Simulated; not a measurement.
# RuOF (doublet): PBE, r2SCAN, PBE0, B3LYP, wB97M-V, B2PLYP, RPA-PBE over vertical spin and charge gaps, def2-SVP, part 2 of 3

Earlier steps stand in the parts before.

## 12. PBE0, charge 1, singlet

File in.yaml:

```yaml
crystal:
  periodic: [false, false, false]
  atoms:
    - {symbol: Ru, position_ang: [0.000000, 0.000000, -0.069300]}
    - {symbol: O, position_ang: [0.000000, 0.000000, -1.684400]}
    - {symbol: F, position_ang: [0.000000, 0.000000, 1.753700]}
basis:
  gaussian: {orbitals: def2-SVP}
total_charge: 1
magnetization: {spin_polarized: true, initial_magnetization: 0}
hamiltonian: {xc: {name: PBE0}}
output: {orbitals: {seedname: orbitals}}
```

Run with:

```console
$ dft run in.yaml --threads 1 --pin off --events-out ev --progress --plain --max-ram 4096MiB --backend cpu
```

The program printed, shortened:

```text
Functional definition: PBE0
  name "PBE0"
  cite "Adamo & Barone, J. Chem. Phys. 110, 6158 (1999) doi:10.1063/1.478522"
  cite "Perdew, Burke & Ernzerhof, Phys. Rev. Lett. 77, 3865 (1996) doi:10.1103/PhysRevLett.77.3865"
  parent pbe
[...]
588 factors; integrals over basis functions are off by at most 1.3e-3 eV
[...]
mean field -7326.14205463 eV, -269.2307546702 hartree, gradient 3.6e-6 eV, S^2 0.000000; 2 other end points of the search recorded, 0 dependent functions left out
reference -7326.14209661 eV, -269.2307562130 hartree; 16, 16 occupied and 43, 43 virtual orbitals, 588 factors
Total energy: -7326.14209661 eV, -269.2307562130 hartree
```

It took 3.6 s on 1 thread of AMD EPYC 7R13, shared host.

From the report: ⟨S²⟩ of the determinant 0.000 (pure singlet: 0.00).

From charge 0, doublet: +217.8 kcal/mol.

## 13. PBE0, charge 1, triplet

in.yaml: that of step 12 with these lines changed.

```diff
@@ -9,3 +9,3 @@
 total_charge: 1
-magnetization: {spin_polarized: true, initial_magnetization: 0}
+magnetization: {spin_polarized: true, initial_magnetization: 2}
 hamiltonian: {xc: {name: PBE0}}
```

The command is unchanged.

The program printed, shortened:

```text
Functional definition: PBE0
  name "PBE0"
  cite "Adamo & Barone, J. Chem. Phys. 110, 6158 (1999) doi:10.1063/1.478522"
  cite "Perdew, Burke & Ernzerhof, Phys. Rev. Lett. 77, 3865 (1996) doi:10.1103/PhysRevLett.77.3865"
  parent pbe
[...]
588 factors; integrals over basis functions are off by at most 1.3e-3 eV
[...]
mean field -7325.28600882 eV, -269.1992955671 hartree, gradient 6.9e-6 eV, S^2 2.023297; 7 other end points of the search recorded, 0 dependent functions left out
reference -7325.28605024 eV, -269.1992970890 hartree; 17, 15 occupied and 42, 44 virtual orbitals, 588 factors
Total energy: -7325.28605024 eV, -269.1992970890 hartree
```

Wall time 10 s (1 thread of AMD EPYC 7R13, shared host).

From the report: ⟨S²⟩ of the determinant 2.023 (pure triplet: 2.00).

From charge 0, doublet: +237.5 kcal/mol.

## 14. B3LYP, charge 0, doublet

in.yaml: that of step 13 with these lines changed.

```diff
@@ -8,5 +8,3 @@
   gaussian: {orbitals: def2-SVP}
-total_charge: 1
-magnetization: {spin_polarized: true, initial_magnetization: 2}
-hamiltonian: {xc: {name: PBE0}}
-output: {orbitals: {seedname: orbitals}}
+magnetization: {spin_polarized: true, initial_magnetization: 1}
+hamiltonian: {xc: {name: B3LYP}}
```

Same command.

The program printed, shortened:

```text
Functional definition: B3LYP
  name "B3LYP"
  cite "Stephens, Devlin, Chabalowski & Frisch, J. Phys. Chem. 98, 11623 (1994) doi:10.1021/j100096a001"
  cite "Becke, Phys. Rev. A 38, 3098 (1988) doi:10.1103/PhysRevA.38.3098"
  cite "Lee, Yang & Parr, Phys. Rev. B 37, 785 (1988) doi:10.1103/PhysRevB.37.785"
  cite "Vosko, Wilk & Nusair, Can. J. Phys. 58, 1200 (1980) doi:10.1139/p80-159"
[...]
588 factors; integrals over basis functions are off by at most 1.3e-3 eV
[...]
mean field -7341.78714259 eV, -269.8057010480 hartree, gradient 3.5e-6 eV, S^2 0.751421; 4 other end points of the search recorded, 0 dependent functions left out
reference -7341.78736651 eV, -269.8057092770 hartree; 17, 16 occupied and 42, 43 virtual orbitals, 588 factors
Total energy: -7341.78736651 eV, -269.8057092770 hartree
```

Run time: 8 s. Hardware: 1 thread of AMD EPYC 7R13, shared host.

From the report: ⟨S²⟩ of the determinant 0.751 (pure doublet: 0.75).

## 15. B3LYP, charge 0, quartet

in.yaml: that of step 14 with these lines changed.

```diff
@@ -8,3 +8,3 @@
   gaussian: {orbitals: def2-SVP}
-magnetization: {spin_polarized: true, initial_magnetization: 1}
+magnetization: {spin_polarized: true, initial_magnetization: 3}
 hamiltonian: {xc: {name: B3LYP}}
```

Launched as before.

The program printed, shortened:

```text
Functional definition: B3LYP
  name "B3LYP"
  cite "Stephens, Devlin, Chabalowski & Frisch, J. Phys. Chem. 98, 11623 (1994) doi:10.1021/j100096a001"
  cite "Becke, Phys. Rev. A 38, 3098 (1988) doi:10.1103/PhysRevA.38.3098"
  cite "Lee, Yang & Parr, Phys. Rev. B 37, 785 (1988) doi:10.1103/PhysRevB.37.785"
  cite "Vosko, Wilk & Nusair, Can. J. Phys. 58, 1200 (1980) doi:10.1139/p80-159"
[...]
588 factors; integrals over basis functions are off by at most 1.3e-3 eV
[...]
mean field -7341.15357670 eV, -269.7824179310 hartree, gradient 2.7e-6 eV, S^2 3.763566; 6 other end points of the search recorded, 0 dependent functions left out
reference -7341.15379879 eV, -269.7824260929 hartree; 18, 15 occupied and 41, 44 virtual orbitals, 588 factors
Total energy: -7341.15379879 eV, -269.7824260929 hartree
```

Run time: 8.5 s. Hardware: 1 thread of AMD EPYC 7R13, shared host.

From the report: ⟨S²⟩ of the determinant 3.764 (pure quartet: 3.75).

From charge 0, doublet: +14.6 kcal/mol.

## 16. B3LYP, charge 1, singlet

in.yaml: that of step 15 with these lines changed.

```diff
@@ -8,3 +8,4 @@
   gaussian: {orbitals: def2-SVP}
-magnetization: {spin_polarized: true, initial_magnetization: 3}
+total_charge: 1
+magnetization: {spin_polarized: true, initial_magnetization: 0}
 hamiltonian: {xc: {name: B3LYP}}
```

Same command.

The program printed, shortened:

```text
Functional definition: B3LYP
  name "B3LYP"
  cite "Stephens, Devlin, Chabalowski & Frisch, J. Phys. Chem. 98, 11623 (1994) doi:10.1021/j100096a001"
  cite "Becke, Phys. Rev. A 38, 3098 (1988) doi:10.1103/PhysRevA.38.3098"
  cite "Lee, Yang & Parr, Phys. Rev. B 37, 785 (1988) doi:10.1103/PhysRevB.37.785"
  cite "Vosko, Wilk & Nusair, Can. J. Phys. 58, 1200 (1980) doi:10.1139/p80-159"
[...]
588 factors; integrals over basis functions are off by at most 1.3e-3 eV
[...]
mean field -7332.30681676 eV, -269.4573054999 hartree, gradient 1.3e-5 eV, S^2 0.000000; 2 other end points of the search recorded, 0 dependent functions left out
reference -7332.30704517 eV, -269.4573138937 hartree; 16, 16 occupied and 43, 43 virtual orbitals, 588 factors
Total energy: -7332.30704517 eV, -269.4573138937 hartree
```

Run time: 3.2 s. Hardware: 1 thread of AMD EPYC 7R13, shared host.

From the report: ⟨S²⟩ of the determinant 0.000 (pure singlet: 0.00).

From charge 0, doublet: +218.6 kcal/mol.

## 17. B3LYP, charge 1, triplet

in.yaml: that of step 16 with these lines changed.

```diff
@@ -9,3 +9,3 @@
 total_charge: 1
-magnetization: {spin_polarized: true, initial_magnetization: 0}
+magnetization: {spin_polarized: true, initial_magnetization: 2}
 hamiltonian: {xc: {name: B3LYP}}
```

Launched as before.

The program printed, shortened:

```text
Functional definition: B3LYP
  name "B3LYP"
  cite "Stephens, Devlin, Chabalowski & Frisch, J. Phys. Chem. 98, 11623 (1994) doi:10.1021/j100096a001"
  cite "Becke, Phys. Rev. A 38, 3098 (1988) doi:10.1103/PhysRevA.38.3098"
  cite "Lee, Yang & Parr, Phys. Rev. B 37, 785 (1988) doi:10.1103/PhysRevB.37.785"
  cite "Vosko, Wilk & Nusair, Can. J. Phys. 58, 1200 (1980) doi:10.1139/p80-159"
[...]
588 factors; integrals over basis functions are off by at most 1.3e-3 eV
[...]
mean field -7331.34533894 eV, -269.4219718417 hartree, gradient 2.8e-6 eV, S^2 2.024633; 7 other end points of the search recorded, 0 dependent functions left out
reference -7331.34556719 eV, -269.4219802296 hartree; 17, 15 occupied and 42, 44 virtual orbitals, 588 factors
Total energy: -7331.34556719 eV, -269.4219802296 hartree
```

Wall time 10 s (1 thread of AMD EPYC 7R13, shared host).

From the report: ⟨S²⟩ of the determinant 2.025 (pure triplet: 2.00).

From charge 0, doublet: +240.8 kcal/mol.

## 18. wB97M-V, charge 0, doublet

in.yaml: that of step 17 with these lines changed.

```diff
@@ -8,4 +8,4 @@
   gaussian: {orbitals: def2-SVP}
-total_charge: 1
-magnetization: {spin_polarized: true, initial_magnetization: 2}
-hamiltonian: {xc: {name: B3LYP}}
+magnetization: {spin_polarized: true, initial_magnetization: 1}
+hamiltonian: {xc: {name: wB97M-V}}
+output: {orbitals: {seedname: orbitals}}
```

The command is unchanged.

The program printed, shortened:

```text
Functional definition: wB97M-V
  name "wB97M-V"
  cite "Mardirossian & Head-Gordon, J. Chem. Phys. 144, 214110 (2016) doi:10.1063/1.4952647"
  cite "Becke, J. Chem. Phys. 107, 8554 (1997) doi:10.1063/1.475007"
  cite "Vydrov & Van Voorhis, J. Chem. Phys. 133, 244103 (2010) doi:10.1063/1.3521275"
  # Of w^i u^j: cxij and so on, Table III.
[...]
  gx(w, u) = 1 - cx + cx01*u + cx10*w
[...]
588 factors; integrals over basis functions are off by at most 1.3e-3 eV
124 factors; integrals over basis functions are off by at most 2.0e-5 eV
[...]
mean field -7336.93740897 eV, -269.6274766250 hartree, gradient 6.8e-6 eV, S^2 0.751700; 2 other end points of the search recorded, 0 dependent functions left out
reference -7336.93746625 eV, -269.6274787298 hartree; 17, 16 occupied and 42, 43 virtual orbitals, 588 factors
Total energy: -7336.93746625 eV, -269.6274787298 hartree
```

Wall time 16 s (1 thread of AMD EPYC 7R13, shared host); peak memory 0.3 GiB.

From the report: ⟨S²⟩ of the determinant 0.752 (pure doublet: 0.75).

## 19. wB97M-V, charge 0, quartet

in.yaml: that of step 18 with these lines changed.

```diff
@@ -8,4 +8,4 @@
   gaussian: {orbitals: def2-SVP}
-magnetization: {spin_polarized: true, initial_magnetization: 1}
+magnetization: {spin_polarized: true, initial_magnetization: 3}
 hamiltonian: {xc: {name: wB97M-V}}
-output: {orbitals: {seedname: orbitals}}
+output: {forces: true, orbitals: {seedname: orbitals}}
```

The command is unchanged.

The program printed:

```text
Functional definition: wB97M-V
  name "wB97M-V"
  cite "Mardirossian & Head-Gordon, J. Chem. Phys. 144, 214110 (2016) doi:10.1063/1.4952647"
  cite "Becke, J. Chem. Phys. 107, 8554 (1997) doi:10.1063/1.475007"
  cite "Vydrov & Van Voorhis, J. Chem. Phys. 133, 244103 (2010) doi:10.1063/1.3521275"
  # Of w^i u^j: cxij and so on, Table III.
  parameter omega = 0.3/bohr
  parameter cx = 0.15
  parameter cx01 = 1.007
  parameter cx10 = 0.259
  parameter css00 = 0.443
  parameter css04 = -1.437
  parameter css10 = -4.535
  parameter css20 = -3.390
  parameter css43 = 4.278
  parameter cos00 = 1.000
  parameter cos10 = 1.358
  parameter cos20 = 2.924
  parameter cos21 = -8.812
  parameter cos60 = -1.390
  parameter cos61 = 9.142
  parameter b = 6.0
  parameter c = 0.01
  gx(w, u) = 1 - cx + cx01*u + cx10*w
  gss(w, u) = css00 + css04*u^4 + css10*w + css20*w^2 + css43*w^4*u^3
  gos(w, u) = cos00 + cos10*w + (cos20 + cos21*u)*w^2 + (cos60 + cos61*u)*w^6
  exchange = spin_sum(e_x_unif_sr(omega)*gx(b97_w, b97_u_x)) + cx*exact_x_sr(omega) + exact_x_lr(omega)
  correlation = spin_sum(e_c_pw_mod_same_spin*gss(b97_w, b97_u_same))
      + integral(e_c_pw_mod_opposite_spin*gos(b97_w_opposite, b97_u_opposite)) + vv10(b, c)
588 factors; integrals over basis functions are off by at most 1.3e-3 eV
124 factors; integrals over basis functions are off by at most 2.0e-5 eV
mean field evaluation 1: about -7332.6210 eV, gradient 3.2e1 eV
mean field evaluation 2: about -7323.3478 eV, gradient 6.2e1 eV
mean field evaluation 4: about -7336.1696 eV, gradient 3.0e0 eV
mean field evaluation 8: about -7336.3042 eV, gradient 2.6e-1 eV
mean field evaluation 16: about -7336.3092 eV, gradient 9.3e-3 eV
mean field evaluation 32: about -7336.3092 eV, gradient 1.4e-5 eV
mean field -7336.30924820 eV, -269.6043921423 hartree, gradient 2.9e-8 eV, S^2 3.769462; 2 other end points of the search recorded, 0 dependent functions left out
the calculation of the forces begins
reference -7336.30930411 eV, -269.6043941972 hartree; 18, 15 occupied and 41, 44 virtual orbitals, 588 factors
Total energy: -7336.30930411 eV, -269.6043941972 hartree
Atom 0 at     0.000000     0.000000    -0.069300 Å, force    -0.000000    -0.000000     2.253027 eV/Å
Atom 1 at     0.000000     0.000000    -1.684400 Å, force    -0.000000     0.000000    -4.325030 eV/Å
Atom 2 at     0.000000     0.000000     1.753700 Å, force     0.000000     0.000000     2.072003 eV/Å
Dipole moment:     0.000000    -0.000000    -0.053680 e Å
```

Run time: 25 s. Hardware: 1 thread of AMD EPYC 7R13, shared host; peak memory 0.31 GiB.

From the report: ⟨S²⟩ of the determinant 3.769 (pure quartet: 3.75).

From charge 0, doublet: +14.5 kcal/mol.

## 20. wB97M-V, charge 1, singlet

in.yaml: that of step 19 with these lines changed.

```diff
@@ -8,4 +8,5 @@
   gaussian: {orbitals: def2-SVP}
-magnetization: {spin_polarized: true, initial_magnetization: 3}
+total_charge: 1
+magnetization: {spin_polarized: true, initial_magnetization: 0}
 hamiltonian: {xc: {name: wB97M-V}}
-output: {forces: true, orbitals: {seedname: orbitals}}
+output: {orbitals: {seedname: orbitals}}
```

The command is unchanged.

The program printed, shortened:

```text
Functional definition: wB97M-V
  name "wB97M-V"
  cite "Mardirossian & Head-Gordon, J. Chem. Phys. 144, 214110 (2016) doi:10.1063/1.4952647"
  cite "Becke, J. Chem. Phys. 107, 8554 (1997) doi:10.1063/1.475007"
  cite "Vydrov & Van Voorhis, J. Chem. Phys. 133, 244103 (2010) doi:10.1063/1.3521275"
  # Of w^i u^j: cxij and so on, Table III.
[...]
  gx(w, u) = 1 - cx + cx01*u + cx10*w
[...]
588 factors; integrals over basis functions are off by at most 1.3e-3 eV
124 factors; integrals over basis functions are off by at most 2.0e-5 eV
[...]
mean field -7327.54124295 eV, -269.2821738927 hartree, gradient 1.2e-5 eV, S^2 0.000000; 2 other end points of the search recorded, 0 dependent functions left out
reference -7327.54130806 eV, -269.2821762853 hartree; 16, 16 occupied and 43, 43 virtual orbitals, 588 factors
Total energy: -7327.54130806 eV, -269.2821762853 hartree
```

It took 11 s on 1 thread of AMD EPYC 7R13, shared host; peak memory 0.3 GiB.

From the report: ⟨S²⟩ of the determinant 0.000 (pure singlet: 0.00).

From charge 0, doublet: +216.7 kcal/mol.

## 21. wB97M-V, charge 1, triplet

in.yaml: that of step 20 with these lines changed.

```diff
@@ -9,3 +9,3 @@
 total_charge: 1
-magnetization: {spin_polarized: true, initial_magnetization: 0}
+magnetization: {spin_polarized: true, initial_magnetization: 2}
 hamiltonian: {xc: {name: wB97M-V}}
```

The command is unchanged.

The program printed, shortened:

```text
Functional definition: wB97M-V
  name "wB97M-V"
  cite "Mardirossian & Head-Gordon, J. Chem. Phys. 144, 214110 (2016) doi:10.1063/1.4952647"
  cite "Becke, J. Chem. Phys. 107, 8554 (1997) doi:10.1063/1.475007"
  cite "Vydrov & Van Voorhis, J. Chem. Phys. 133, 244103 (2010) doi:10.1063/1.3521275"
  # Of w^i u^j: cxij and so on, Table III.
[...]
  gx(w, u) = 1 - cx + cx01*u + cx10*w
[...]
588 factors; integrals over basis functions are off by at most 1.3e-3 eV
124 factors; integrals over basis functions are off by at most 2.0e-5 eV
[...]
mean field -7326.53693131 eV, -269.2452661207 hartree, gradient 5.9e-6 eV, S^2 2.018355; 4 other end points of the search recorded, 0 dependent functions left out
reference -7326.53699422 eV, -269.2452684323 hartree; 17, 15 occupied and 42, 44 virtual orbitals, 588 factors
Total energy: -7326.53699422 eV, -269.2452684323 hartree
```

It took 21 s on 1 thread of AMD EPYC 7R13, shared host; peak memory 0.31 GiB.

From the report: ⟨S²⟩ of the determinant 2.018 (pure triplet: 2.00).

From charge 0, doublet: +239.8 kcal/mol.

[end of part 2 of 3]
